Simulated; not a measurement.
# EuCd2P2 (P-3m1): the equilibrium volume, part 2 of 4

At what volume is EuCd2P2 (P-3m1) free of pressure?

DFT r²SCAN, scalar-relativistic, plane waves, PAW (the target; the first runs use scalar-relativistic PBE).

## (3) First run at r²SCAN

File input.yaml:

```yaml
crystal:
  lattice:
    - [4.360681618, 0.0, 0.0]
    - [-2.180340809, 3.776461059, 0.0]
    - [0.0, 0.0, 7.0929666676]
  atoms:
    - { symbol: Cd, position: [0.6666666667, 0.3333333333, 0.3603014644] }
    - { symbol: Cd, position: [0.3333333333, 0.6666666667, 0.6396985356] }
    - { symbol: Eu, position: [0.0, 0.0, 0.0], spin: 7.0 }
    - { symbol: P, position: [0.6666666667, 0.3333333333, 0.7566335234] }
    - { symbol: P, position: [0.3333333333, 0.6666666667, 0.2433664766] }
basis:
  ecutwfc: 500
  ecutrho_ratio: 4
kpoints:
  mp_grid: { grid: [8, 8, 4] }
hamiltonian:
  xc: r2scan
scf:
  occupations: { method: gaussian, width: 0.05 }
output:
  forces: true
  stress: true
  eigenvalues: true
  populations: true
magnetization:
  spin_polarized: true
relax:
  f_tol: 0.02
  max_steps: 40
  cell: { stress_tol: 0.2, fix: [volume] }
```

Command:

```sh
$ dft run input.yaml --threads 4 --pin off --max-ram 7168MiB --backend cpu --events-out ev --progress --plain --runs-dir out
```

The program printed:

```text
Warning: RAYON_NUM_THREADS=4 ignored (pool sized by the plan → 4); use --threads N
Eu: projections on atomic orbitals take those of the free atom [Kr 4d10] 4f7 5s2 5p6 5d0 6s2, of charge +0.00 (hamiltonian.pseudopotentials.projection_atoms); the dataset's partial waves leave at most 1.0e-3 of an orbital's norm unspanned inside its sphere
Engine: dft, aarch64-unknown-linux-gnu
Pseudopotentials: kind: paw
Pseudopotential: Cd, paw, valence charge 20, recommended cutoff 500 eV (meta_gga), Cd.paw
Pseudopotential: Eu, paw, valence charge 17, recommended cutoff 500 eV (meta_gga), Eu.paw
Pseudopotential: P, paw, valence charge 5, recommended cutoff 500 eV (meta_gga), P.paw
Functional definition: r2SCAN
  parameter k0 = 0.174
  parameter k1 = 0.065
  parameter a1 = 4.9479
  exchange = r2scan_x(k0 = k0, k1 = k1, a1 = a1)
  correlation = r2scan_c
Crystal: 5 atoms, lattice volume = 116.807 Å³
Basis set: ecut = 500 eV, 2947 PW (Γ), exchange–correlation on 128×128×216 points (64 copies of the dense FFT grid, shifted against one another)
Bands: 45, of which v1, the nominal top of the filled ones, is band 34 counted from 1 (33 counted from 0)
Symmetry: 12 space group operations
Space group: P-3m1 (ITA 164), of the structure as read, at distance tolerance 4.9e-5 Å
Magnetic group: BNS 164.85 (UNI 1315), of the structure as read, at distance tolerance 4.9e-5 Å
k-points: 35 of 256
Non-local potential: Cd, projectors of the file, l = 0: 3, l = 1: 2, l = 2: 2, l = 3: 1
Non-local potential: Eu, projectors of the file, l = 0: 3, l = 1: 2, l = 2: 2, l = 3: 3
Non-local potential: P, projectors of the file, l = 0: 2, l = 1: 2, l = 2: 2
PAW form: soft (Blöchl's): semilocal exchange-correlation on the pseudo side does not see the compensation charge
PAW frozen core: Cd, regenerated for the run's functional (the file was generated under x = pbe(κ = 0.804, μ = 0.2195149727645171), c = pbe(β = 0.06672455060314922))
PAW frozen core: Eu, regenerated for the run's functional (the file was generated under x = pbe(κ = 0.804, μ = 0.2195149727645171), c = pbe(β = 0.06672455060314922))
PAW frozen core: P, regenerated for the run's functional (the file was generated under x = pbe(κ = 0.804, μ = 0.2195149727645171), c = pbe(β = 0.06672455060314922))
PAW one-centre angular grid: Cd, 590 points (default); XC on 160 Gauss nodes
PAW one-centre angular grid: Eu, 2702 points (default); XC on 160 Gauss nodes
PAW one-centre angular grid: P, 302 points (default); XC on 160 Gauss nodes
Initial density: superposition of atomic densities (chi_scale 0.1, normalization cell)
Starting moments: Σ|m| = 7 μB on 1 of 5 sites
Initial wavefunctions: pseudopotential atomic-orbital guess
Functional: x = r2scan, c = r2scan; τ floored in thin density (d = 2e-4 eV/Å³)
SCF iter   1: F=—  HF=-26838.526126 eV  |F-HF|=—  |Δ(HF+E_count)|=         —  Δρ=3.84e-2 (↑3.84e-2 ↓2.46e-2)  dr2=6.61e0  dr2_τ=2.61e-2  dr2_m=5.54e-1  M=6.995 μB ∫|m|=7.129 μB  β_m=1.00  ethr=3.10e-3  ⟨swp⟩=6.6  Hψ=11869  notcnv=0  defer=1
Mixer restart at iter 1: flushing history
preconditioner: auto → Kerker (q_TF=auto, 2.487 Å⁻¹)  [metal: Δε(μ)=0.002 eV  Ē_g=11.665 eV  σ=0.050 eV  W_gap=0.02  n_scr=34 (ndim 8)  ℏωp=24.1 eV  f_vac=0.011  D(μ)=4.23/eV (n_scr^D=34)]
spin=Collinear: Kerker preconditioning applied to the charge; magnetization (m = ρ↑ − ρ↓) channel mixes plain (no charge-response kernel on spin).
SCF iter   2: F=—  HF=-26838.476651 eV  |F-HF|=—  |Δ(HF+E_count)|=   4.95e-2  Δρ=1.66e-2 (↑1.66e-2 ↓1.62e-2)  dr2=3.88e0  dr2_τ=1.01e-2  dr2_m=2.20e-3  M=6.997 μB ∫|m|=7.166 μB  β_m=1.00  ethr=3.10e-3  ⟨swp⟩=2.7  Hψ=5662  notcnv=0  defer=206  κ⁻¹=1.0e0(r=1)
SCF iter   3: F=—  HF=-26838.510933 eV  |F-HF|=—  |Δ(HF+E_count)|=   3.43e-2  Δρ=9.52e-3 (↑9.52e-3 ↓9.11e-3)  dr2=1.36e0  dr2_τ=4.29e-3  dr2_m=2.50e-3  M=7.000 μB ∫|m|=7.202 μB  β_m=1.00  ethr=3.10e-3  ⟨swp⟩=3.4  Hψ=5202  notcnv=0  defer=210  κ⁻¹=2.3e-1(r=2)
SCF iter   4: F=—  HF=-26838.699070 eV  |F-HF|=—  |Δ(HF+E_count)|=   1.88e-1  Δρ=6.92e-3 (↑6.92e-3 ↓5.41e-3)  dr2=3.50e-1  dr2_τ=1.97e-3  dr2_m=2.92e-3  M=7.000 μB ∫|m|=7.212 μB  β_m=1.00  ethr=2.03e-3  ⟨swp⟩=3.2  Hψ=5734  notcnv=0  defer=324  κ⁻¹=1.8e-2(r=3)
SCF iter   5: F=—  HF=-26838.717444 eV  |F-HF|=—  |Δ(HF+E_count)|=   1.84e-2  Δρ=4.96e-3 (↑4.96e-3 ↓4.26e-3)  dr2=2.33e-1  dr2_τ=7.77e-4  dr2_m=6.38e-4  M=7.000 μB ∫|m|=7.191 μB  β_m=1.00  ethr=5.23e-4  ⟨swp⟩=2.6  Hψ=4055  notcnv=0  defer=325  κ⁻¹=4.4e-3(r=4)
SCF iter   6: F=—  HF=-26838.678078 eV  |F-HF|=—  |Δ(HF+E_count)|=   3.94e-2  Δρ=3.56e-3 (↑3.56e-3 ↓2.83e-3)  dr2=3.77e-2  dr2_τ=3.90e-4  dr2_m=5.55e-3  M=7.000 μB ∫|m|=7.150 μB  β_m=1.00  ethr=3.48e-4  ⟨swp⟩=3.9  Hψ=5985  notcnv=0  defer=325  κ⁻¹=8.4e-4(r=5)
SCF iter   7: F=—  HF=-26838.675592 eV  |F-HF|=—  |Δ(HF+E_count)|=   2.49e-3  Δρ=1.89e-3 (↑1.55e-3 ↓1.89e-3)  dr2=1.65e-2  dr2_τ=2.44e-4  dr2_m=2.39e-4  M=7.000 μB ∫|m|=7.155 μB  β_m=1.00  ethr=5.63e-5  ⟨swp⟩=2.4  Hψ=5725  notcnv=0  defer=324  κ⁻¹=4.4e-4(r=6)
SCF iter   8: F=—  HF=-26838.677974 eV  |F-HF|=—  |Δ(HF+E_count)|=   2.38e-3  Δρ=2.18e-3 (↑2.18e-3 ↓9.92e-4)  dr2=8.13e-3  dr2_τ=4.44e-5  dr2_m=6.94e-4  M=7.000 μB ∫|m|=7.153 μB  β_m=1.00  ethr=2.46e-5  ⟨swp⟩=2.4  Hψ=4668  notcnv=0  defer=325  κ⁻¹=4.2e-4(r=7)
SCF iter   9: F=—  HF=-26838.689209 eV  |F-HF|=—  |Δ(HF+E_count)|=   1.12e-2  Δρ=1.37e-3 (↑1.37e-3 ↓4.31e-4)  dr2=3.20e-3  dr2_τ=1.06e-5  dr2_m=4.31e-4  M=7.000 μB ∫|m|=7.149 μB  β_m=1.00  ethr=1.21e-5  ⟨swp⟩=2.1  Hψ=4548  notcnv=0  defer=326  κ⁻¹=8.3e-5(r=8)
SCF iter  10: F=—  HF=-26838.692753 eV  |F-HF|=—  |Δ(HF+E_count)|=   3.54e-3  Δρ=4.84e-4 (↑4.84e-4 ↓2.83e-4)  dr2=8.54e-4  dr2_τ=5.08e-6  dr2_m=6.33e-5  M=7.000 μB ∫|m|=7.146 μB  β_m=1.00  ethr=4.78e-6  ⟨swp⟩=2.2  Hψ=5253  notcnv=0  defer=326  κ⁻¹=1.8e-5(r=8)
SCF iter  11: F=—  HF=-26838.692858 eV  |F-HF|=—  |Δ(HF+E_count)|=   1.05e-4  Δρ=2.13e-4 (↑2.13e-4 ↓2.11e-4)  dr2=2.79e-4  dr2_τ=3.04e-6  dr2_m=4.03e-7  M=7.000 μB ∫|m|=7.149 μB  β_m=1.00  ethr=1.27e-6  ⟨swp⟩=2.1  Hψ=5399  notcnv=0  defer=326  κ⁻¹=2.0e-5(r=8)
SCF iter  12: F=—  HF=-26838.692682 eV  |F-HF|=—  |Δ(HF+E_count)|=   1.76e-4  Δρ=4.36e-4 (↑4.36e-4 ↓9.94e-5)  dr2=2.28e-4  dr2_τ=8.59e-7  dr2_m=4.79e-5  M=7.000 μB ∫|m|=7.152 μB  β_m=1.00  ethr=4.17e-7  ⟨swp⟩=2.1  Hψ=5085  notcnv=0  defer=326  κ⁻¹=3.2e-5(r=8)
SCF iter  13: F=—  HF=-26838.692887 eV  |F-HF|=—  |Δ(HF+E_count)|=   2.05e-4  Δρ=1.99e-4 (↑1.99e-4 ↓6.69e-5)  dr2=5.52e-5  dr2_τ=9.15e-7  dr2_m=9.39e-6  M=7.000 μB ∫|m|=7.151 μB  β_m=1.00  ethr=3.41e-7  ⟨swp⟩=2.0  Hψ=4931  notcnv=0  defer=326  κ⁻¹=2.1e-5(r=8)
SCF iter  14: F=—  HF=-26838.692927 eV  |F-HF|=—  |Δ(HF+E_count)|=   4.03e-5  Δρ=9.79e-5 (↑9.79e-5 ↓4.41e-5)  dr2=1.65e-5  dr2_τ=2.97e-7  dr2_m=2.14e-6  M=7.000 μB ∫|m|=7.150 μB  β_m=1.00  ethr=8.23e-8  ⟨swp⟩=2.0  Hψ=4893  notcnv=0  defer=326  κ⁻¹=5.9e-5(r=8)
SCF iter  15: F=—  HF=-26838.692943 eV  |F-HF|=—  |Δ(HF+E_count)|=   1.57e-5  Δρ=2.16e-5 (↑2.16e-5 ↓1.93e-5)  dr2=1.26e-6  dr2_τ=2.09e-8  dr2_m=5.14e-8  M=7.000 μB ∫|m|=7.149 μB  β_m=1.00  ethr=2.46e-8  ⟨swp⟩=2.0  Hψ=4941  notcnv=0  defer=326  κ⁻¹=1.5e-5(r=8)
SCF iter  16: F=—  HF=-26838.692944 eV  |F-HF|=—  |Δ(HF+E_count)|=   1.13e-6  Δρ=1.27e-5 (↑1.27e-5 ↓1.06e-5)  dr2=4.98e-7  dr2_τ=1.03e-8  dr2_m=5.67e-9  M=7.000 μB ∫|m|=7.150 μB  β_m=1.00  ethr=1.87e-9  ⟨swp⟩=2.0  Hψ=4939  notcnv=0  defer=326  κ⁻¹=1.7e-5(r=8)
SCF iter  17: F=—  HF=-26838.692944 eV  |F-HF|=—  |Δ(HF+E_count)|=   2.46e-8  Δρ=5.02e-6 (↑5.02e-6 ↓4.92e-6)  dr2=9.57e-8  dr2_τ=2.13e-9  dr2_m=2.46e-9  M=7.000 μB ∫|m|=7.150 μB  β_m=1.00  ethr=7.43e-10  ⟨swp⟩=2.0  Hψ=4913  notcnv=0  defer=326  κ⁻¹=1.3e-5(r=8)
SCF iter  18: F=—  HF=-26838.692944 eV  |F-HF|=—  |Δ(HF+E_count)|=   7.63e-9  Δρ=4.26e-6 (↑4.26e-6 ↓3.46e-6)  dr2=5.91e-8  dr2_τ=9.93e-10  dr2_m=1.85e-9  M=7.000 μB ∫|m|=7.150 μB  β_m=1.00  ethr=1.43e-10  ⟨swp⟩=2.2  Hψ=4784  notcnv=0  defer=326  κ⁻¹=5.7e-6(r=8)
SCF iter  19: F=-26838.692944 eV  HF=-26838.692944 eV  |F-HF|=3.49e-9  |Δ(HF+E_count)|=   6.87e-8  Δρ=3.16e-6 (↑3.16e-6 ↓1.84e-6)  dr2=1.71e-8  dr2_τ=2.00e-10  dr2_m=1.49e-9  M=7.000 μB ∫|m|=7.150 μB  ethr=8.83e-11  ⟨swp⟩=12.3  Hψ=16598  notcnv=0
SCF 1 converged in 19 iterations: F = -26838.692944 eV  dr2 = 1.71e-8
relax step   1: F+E_penalty+E_count = -26838.69294388 eV  Δ(F+E_penalty+E_count) = +0.000e0 eV  max|allowed force component| = 1.863e-1 eV/Å  Δτ_max = 0.0000 Å  P = -0.775 GPa  Ω = 116.807 Å³  fix = [volume]  reactions: volume -0.775 GPa  (19 SCF iters, dr2 threshold 1.00e-7 eV, accepted)
[... 18 lines left out ...]
relax step   2: F+E_penalty+E_count = -26838.69415534 eV  Δ(F+E_penalty+E_count) = -1.211e-3 eV  max|allowed force component| = 1.810e-1 eV/Å  Δτ_max = 0.0526 Å  P = -0.278 GPa  Ω = 116.807 Å³  energy of the carried Pulay correction = +3.188e-17 eV  fix = [volume]  reactions: volume -0.278 GPa  (10 SCF iters, dr2 threshold 5.00e-7 eV, accepted)
[... 14 lines left out ...]
relax step   3: F+E_penalty+E_count = -26838.69970570 eV  Δ(F+E_penalty+E_count) = -5.550e-3 eV  max|allowed force component| = 9.012e-3 eV/Å  Δτ_max = 0.0255 Å  P = -0.531 GPa  Ω = 116.807 Å³  fix = [volume]  reactions: volume -0.531 GPa  (10 SCF iters, dr2 threshold 5.00e-7 eV, accepted)
[... 16 lines left out ...]
relax step   4: F+E_penalty+E_count = -26838.69972317 eV  Δ(F+E_penalty+E_count) = -1.747e-5 eV  max|allowed force component| = 9.327e-3 eV/Å  Δτ_max = 0.0000 Å  P = -0.531 GPa  Ω = 116.807 Å³  fix = [volume]  reactions: volume -0.531 GPa  stress off target by 7.24e-2 GPa on what of the cell is left free  SCF on the basis re-selected at this cell (its energy is not comparable with the rows above)  (11 SCF iters)
basis re-selected at this cell: Δ(F+E_penalty+E_count) = -1.747e-5 eV, ΔP = +0.000 GPa vs the last step (what re-selecting the basis moved, of the pressure what is left beyond the Pulay correction that the steps carried, after the strain that the cell walked since its last selection, with what the two solves' SCF thresholds leave and, on support functions, any second-order correction that the steps lacked; it is no measure of the basis error at this ecutwfc). This SCF's stress stands 7.24e-2 GPa from its target on what of the cell is left free (relax.cell.stress_tol is 2.00e-1 GPa) and its largest allowed force component is 9.33e-3 eV/Å (relax.f_tol is 2.00e-2 eV/Å): within both
SCF converged after 11 iterations
Stability not checked: this state was not tested for a lower state beside it, because the mixer in use, unlike msr1, does not test its closes by its own steps (another_mixer; see scf.mixing.algorithm and scf.lower_state_search)
Magnetization: 7.0000 μB (37.0000 up, 30.0000 down)
Absolute magnetization: 7.1567 μB (∫|ρ↑−ρ↓|, with the PAW one-centre terms)
Spin contamination: 0.0175 ħ² per cell (⟨S²⟩ above its minimum at these occupations)
Per-site moments (μB) at R_I (Å): [(0.0005614427872714721, 1.0894316793288388), (0.0005614427872709676, 1.0894316793288388), (6.8398028512183515, 1.2654992253067812), (-0.02467345721084173, 1.0894316793288388), (-0.02467345721084188, 1.0894316793288388)]
Free energy (F): -26838.699723 eV
Harris-Foulkes:  -26838.699723 eV  (|F-HF|=2.91e-10)
Internal energy: -26838.699474 eV  (E = F + TS)
E sigma→0 (E₀):  -26838.699598 eV
Entropy (-TS):   -0.000250 eV (-0.050 meV/atom)
Fermi energy:    11.545498 eV
--- Per-component energies (eV) ---
  E_band       = -944.460798
  E_kinetic    = 1501.495822
  E_local      = -9493.439377  (includes V_loc(G=0)·N_el)
  E_nonlocal   = 609.068233
  E_hartree    = 4295.817736
  E_xc         = -625.877860
  E_vxc        = -849.154118  (∫ρ·V_xc dr)
  E_paw        = -15770.644955  (= ΣΔE_a)
  E_vpaw       = -1357.537232  (= ΣTr[D̂ρ^β])
  E_aug_tail   = 0.000013  (compensation charges beyond the density's cutoff)
  E_vtau       = 53.469521  (kinetic-family band-sum trace: ∫τ·v_τ [+ j·A + Jᵃ·Aᵃ] dr)
  E_ewald      = -7354.088603
  E_core_change = -1.030482  (= ΣΔE_core)
  E_smearing   = -0.000250  (= −TS)
  E_closure    = -0.000000  (closes the sum)
  Σ components = -26838.699723   (vs F -26838.699723, Δ=0.00e0)
--- Forces (eV/Å), atoms counted from 1 ---
  atom   1  Cd     0.00000000     0.00000000    -0.00932666
  atom   2  Cd    -0.00000000    -0.00000000     0.00932666
  atom   3  Eu     0.00000000     0.00000000     0.00000000
  atom   4  P      0.00000000     0.00000000    -0.00688272
  atom   5  P     -0.00000000    -0.00000000     0.00688272
  max |Σ_I F_I| component: 3.70e-17 eV/Å
--- Stress (GPa, compression-positive) ---
       -0.567622       0.000000       0.000000
        0.000000      -0.567622      -0.000000
        0.000000      -0.000000      -0.458956
  P = ⅓ Tr σ = -0.5314 GPa (-5.314 kbar)
--- Band table (eV; the first three rows and the last of 70) ---
  k-point 0 ↑: bands = ["-94.9491", "-94.9480", "-55.1078", "-55.1004", "-55.0955", "-55.0955", "-55.0897", "-55.0897", "-31.3442", "-9.6483", "-9.5015", "-9.5015", "-0.9269", "-0.3300", "1.2547", "1.2547", "1.2907", "1.2907", "1.6126", "1.6126", "1.7705", "1.9325", "1.9325", "2.1044", "5.5700", "8.9599", "8.9599", "9.9454", "10.0584", "10.0584", "11.0799", "11.1432", "11.1432", "11.1916", "11.4697", "11.5346", "11.5346", "11.5560", "11.9348", "12.7882", "13.1028", "13.1028", "14.3169", "14.3169", "15.5680"]
[... 3 lines left out ...]
--- Relaxed structure (3 steps of the walk, 3 accepted, 1 SCFs on fresh bases) ---
  F+E_penalty+E_count = -26838.69972317 eV   max|allowed force component| = 9.327e-3 eV/Å   (the final SCF, on the basis selected at the relaxed cell)
  cell:  # Å, volume = 116.8066 Å³
    - [4.348410737594937, 1.3744504319971867e-32, 1.577539675368241e-18]
    - [-2.1742053687974683, 3.765834164846244, -3.9438491884207043e-19]
    - [2.5659833288496536e-18, 7.407355828237005e-19, 7.133054762639736]
  atoms:
    - { symbol: Cd, position: [0.6666666666666666, 0.33333333333333326, 0.3621349200116759] }
    - { symbol: Cd, position: [0.33333333333333326, 0.6666666666666665, 0.637865079988324] }
    - { symbol: Eu, position: [-6.334095853079307e-35, -2.252423751976514e-35, 0.0] }
    - { symbol: P, position: [0.6666666666666666, 0.33333333333333326, 0.7528087013801384] }
    - { symbol: P, position: [0.33333333333333326, 0.6666666666666665, 0.24719129861986153] }
--- Löwdin populations: 5 sites ---
  site symbol       q [e]    m [muB]
     0     Cd     18.7410     0.0033
     1     Cd     18.7410     0.0033
     2     Eu     17.0189     7.0582
     3      P      6.0161    -0.0418
     4      P      6.0161    -0.0418
  spilling = 0.006970 (of n_electrons = 67.000000)
```

Run time: 89 s. Hardware: 4 threads of Arm Neoverse V1, shared host; peak memory 0.97 GiB.

The steps of the relaxation:

```
step  energy from step 1 (meV/atom)  largest force component (eV/Å)  pressure (GPa)  volume (Å³/atom)
   1                            0.0                           0.186           -0.77            23.361
   2                           -0.2                           0.181           -0.28            23.361
   3                           -1.4                           0.009           -0.53            23.361
   4                           -1.4                           0.009           -0.53            23.361
```

Step 1 is the start. Step 4 repeats the geometry before it on a plane-wave basis chosen anew for the final cell, which leaves the energy as it was.

Result: volume 23.361 Å³/atom, pressure -0.53 GPa, gap on the mesh 0.02 eV, spin moments in the atoms' spheres Eu 6.84 μB.

[end of part 2 of 4]
